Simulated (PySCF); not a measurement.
# TiNH2F3 (SMILES [NH2][Ti]([F])([F])[F]) at BLYP/STO-3G

What is the vertical ionisation energy of TiNH2F3 at BLYP/STO-3G? The job is set up through a Python script.

The calculation is run with PySCF 2.14.0.

## (1) Starting point

TiNH2F3: 7 atoms, total charge 0, spin state singlet. SMILES: `[NH2][Ti]([F])([F])[F]`. The shape comes from GFN2-xTB, which is rough for such elements, and wasn't checked as a minimum.

Bond lengths: Ti1–N2 1.825 Å, Ti1–F5 1.710 Å, Ti1–F6 1.711 Å, Ti1–F7 1.713 Å, N2–H3 1.019 Å, N2–H4 1.021 Å. Angles: N2–Ti1–F5 106.0°, N2–Ti1–F6 106.1°, N2–Ti1–F7 107.7°, F5–Ti1–F6 114.3°, F5–Ti1–F7 111.6°, F6–Ti1–F7 110.8°, Ti1–N2–H3 125.9°, Ti1–N2–H4 124.7°, H3–N2–H4 109.3°.

## (2) The energy at BLYP/STO-3G

job.py reads:

```python
# Ti(NH2)F3
from pyscf import gto, dft

mol = gto.M(
    atom='''
Ti     0.007124     0.002683    -1.401308
N      0.028705     0.035867     2.047764
H      1.448664    -0.614142     3.175515
H     -1.435474     0.637858     3.150362
F      3.107692    -0.038720    -2.309623
F     -1.610009     2.650284    -2.311985
F     -1.546665    -2.673830    -2.350725
''',
    max_memory=1860,
    verbose=3,
    charge=0,
    unit='bohr',
    basis='sto-3g',
)

ks = dft.RKS(mol, xc='blyp')
ks.grids.level = 4
ks.conv_tol = 1e-10
ks.kernel()
if not ks.converged:
    ks = ks.newton().run(ks.mo_coeff, ks.mo_occ)

e_tot = ks.e_tot
print('E(%s) = %.9f' % ('BLYP', e_tot))
```

Command:

```
$ OMP_NUM_THREADS=1 python job.py
```

Output:

```text
converged SCF energy = -1191.37121248155
E(BLYP) = -1191.371212482
```

Wall time 8.7 s (1 thread of Intel Xeon Platinum 8488C (Sapphire Rapids), shared host); peak memory 0.28 GiB.

## (3) The doublet cation

mol.xyz reads:

```xyz
7

Ti     0.003770     0.001420    -0.741540
N      0.015190     0.018980     1.083630
H      0.766600    -0.324990     1.680410
H     -0.759620     0.337540     1.667100
F      1.644520    -0.020490    -1.222200
F     -0.851980     1.402470    -1.223450
F     -0.818460    -1.414930    -1.243950
```

run.py reads:

```python
from pyscf import gto, dft

mol = gto.M(
    atom='mol.xyz',
    spin=1,
    basis='sto-3g',
    max_memory=1860,
    charge=1,
    verbose=4,
)

calc0 = dft.UKS(mol)
calc0.xc = 'blyp'
calc0.grids.level = 4
calc0.conv_tol = 1e-10
calc0.kernel()
if not calc0.converged:
    calc0 = calc0.newton().run(calc0.mo_coeff, calc0.mo_occ)

e_tot = calc0.e_tot
print('E(%s) = %.9f' % ('BLYP', e_tot))
```

Command:

```
$ OMP_NUM_THREADS=1 python run.py
```

Output:

```text
PySCF version 2.14.0

[INPUT] num. atoms = 7
[INPUT] num. electrons = 57
[INPUT] charge = 1
[INPUT] spin (= nelec alpha-beta = 2S) = 1
[INPUT] symmetry False subgroup None
[INPUT] Mole.unit = angstrom
[INPUT] Symbol           X                Y                Z      unit          X                Y                Z       unit  Magmom
[INPUT]  1 Ti     0.003770000000   0.001420000000  -0.741540000000 AA    0.007124267490   0.002683411097  -1.401307510410 Bohr   0.0
[INPUT]  2 N      0.015190000000   0.018980000000   1.083630000000 AA    0.028704939832   0.035867001844   2.047763920362 Bohr   0.0
[INPUT]  3 H      0.766600000000  -0.324990000000   1.680410000000 AA    1.448664047092  -0.614142093222   3.175514676980 Bohr   0.0
[INPUT]  4 H     -0.759620000000   0.337540000000   1.667100000000 AA   -1.435473758742   0.637858156086   3.150362422262 Bohr   0.0
[INPUT]  5 F      1.644520000000  -0.020490000000  -1.222200000000 AA    3.107692406370  -0.038720488292  -2.309623269443 Bohr   0.0
[INPUT]  6 F     -0.851980000000   1.402470000000  -1.223450000000 AA   -1.610008863607   2.650284197919  -2.311985427099 Bohr   0.0
[INPUT]  7 F     -0.818460000000  -1.414930000000  -1.243950000000 AA   -1.546665243912  -2.673830185431  -2.350724812653 Bohr   0.0

nuclear repulsion = 333.96401866865
number of shells = 22
number of NR pGTOs = 120
number of NR cGTOs = 40
basis = sto-3g
ecp = {}

******** <class 'pyscf.dft.uks.UKS'> ********
method = UKS
initial guess = minao
damping factor = 0
level_shift factor = 0
DIIS = <class 'pyscf.scf.diis.CDIIS'>
diis_start_cycle = 1
diis_space = 8
diis_damp = 0
SCF conv_tol = 1e-10
SCF conv_tol_grad = None
SCF max_cycles = 50
direct_scf = True
direct_scf_tol = 1e-13
number electrons alpha = 29  beta = 28
XC library pyscf.dft.libxc version 7.0.0
    S. Lehtola, C. Steigemann, M. J.T. Oliveira, and M. A.L. Marques.,  SoftwareX 7, 1–5 (2018)
XC functionals = blyp
    A. D. Becke.,  Phys. Rev. A 38, 3098 (1988)
    C. Lee, W. Yang, and R. G. Parr.,  Phys. Rev. B 37, 785 (1988)
    B. Miehlich, A. Savin, H. Stoll, and H. Preuss.,  Chem. Phys. Lett. 157, 200 (1989)
radial grids:
    Treutler-Ahlrichs [JCP 102, 346 (1995); DOI:10.1063/1.469408] (M4) radial grids

becke partition: Becke, JCP 88, 2547 (1988); DOI:10.1063/1.454033
pruning grids: <function nwchem_prune>
grids dens level: 4
symmetrized grids: False
atomic radii adjust function: <function treutler_atomic_radii_adjust>
small_rho_cutoff = 0
Set gradient conv threshold to 1e-05
tot grids = 176528
init E= -1190.57776326995
[... the frontier-level lines of each cycle are left out ...]

cycle= 1 E= -1190.89817910506  delta_E= -0.32  |g|= 0.515  |ddm|= 2.66


cycle= 2 E= -1186.99237906919  delta_E= 3.91  |g|= 2.97  |ddm|=    3
cycle= 3 E= -1190.82832723515  delta_E= -3.84  |g|= 0.591  |ddm|= 1.89
cycle= 4 E= -1191.07023523937  delta_E= -0.242  |g|= 0.281  |ddm|= 1.43
cycle= 5 E= -1191.10794219546  delta_E= -0.0377  |g|= 0.138  |ddm|= 0.236
cycle= 6 E= -1191.12230453637  delta_E= -0.0144  |g|= 0.0544  |ddm|= 0.298
cycle= 7 E= -1191.12148728932  delta_E= 0.000817  |g|= 0.0643  |ddm|= 0.217
cycle= 8 E= -1191.12444597358  delta_E= -0.00296  |g|= 0.00961  |ddm|= 0.12
cycle= 9 E= -1191.12449639105  delta_E= -5.04e-05  |g|= 0.00467  |ddm|= 0.0236
cycle= 10 E= -1191.12451191814  delta_E= -1.55e-05  |g|= 0.000628  |ddm|= 0.00902
cycle= 11 E= -1191.12451213561  delta_E= -2.17e-07  |g|= 0.00033  |ddm|= 0.000769
cycle= 12 E= -1191.12451222429  delta_E= -8.87e-08  |g|= 5.99e-05  |ddm|= 0.00075
cycle= 13 E= -1191.12451222712  delta_E= -2.83e-09  |g|= 5.03e-06  |ddm|= 0.000103
cycle= 14 E= -1191.12451222714  delta_E= -2.18e-11  |g|= 7.24e-07  |ddm|= 1.02e-05
Extra cycle  E= -1191.12451222714  delta_E= 3.18e-12  |g|= 2.58e-06  |ddm|= 5.32e-06
converged SCF energy = -1191.12451222714  <S^2> = 0.75437408  2S+1 = 2.0043693
E(BLYP) = -1191.124512227
```

Run time: 13 s. Hardware: 1 thread of Intel Xeon Platinum 8488C (Sapphire Rapids), shared host; peak memory 0.28 GiB.

## (4) Outcome

Level: BLYP/STO-3G.

| quantity | value |
| --- | --- |
| singlet TiNH2F3: total energy | -1191.37121 Eh |
| singlet TiNH2F3: dipole moment | 0.57 D |
| singlet TiNH2F3: HOMO energy | -2.25 eV |
| singlet TiNH2F3: LUMO energy | 4.21 eV |
| singlet TiNH2F3: HOMO–LUMO gap | 6.46 eV |
| doublet cation: total energy | -1191.12451 Eh |
| doublet cation: HOMO energy (highest over α and β) | -11.47 eV |
| doublet cation: LUMO energy (lowest over α and β) | -10.97 eV |
| doublet cation: ⟨S²⟩ | 0.754 |
| vertical ionisation energy (to the doublet cation) | 6.713 eV |

The vertical ionisation energy comes to 6.71 eV (155 kcal/mol). −ε(HOMO) before ionisation, 2.25 eV, is 4.46 eV below this ionisation energy. In a minimal basis such a difference can be off by several eV, whatever the method.
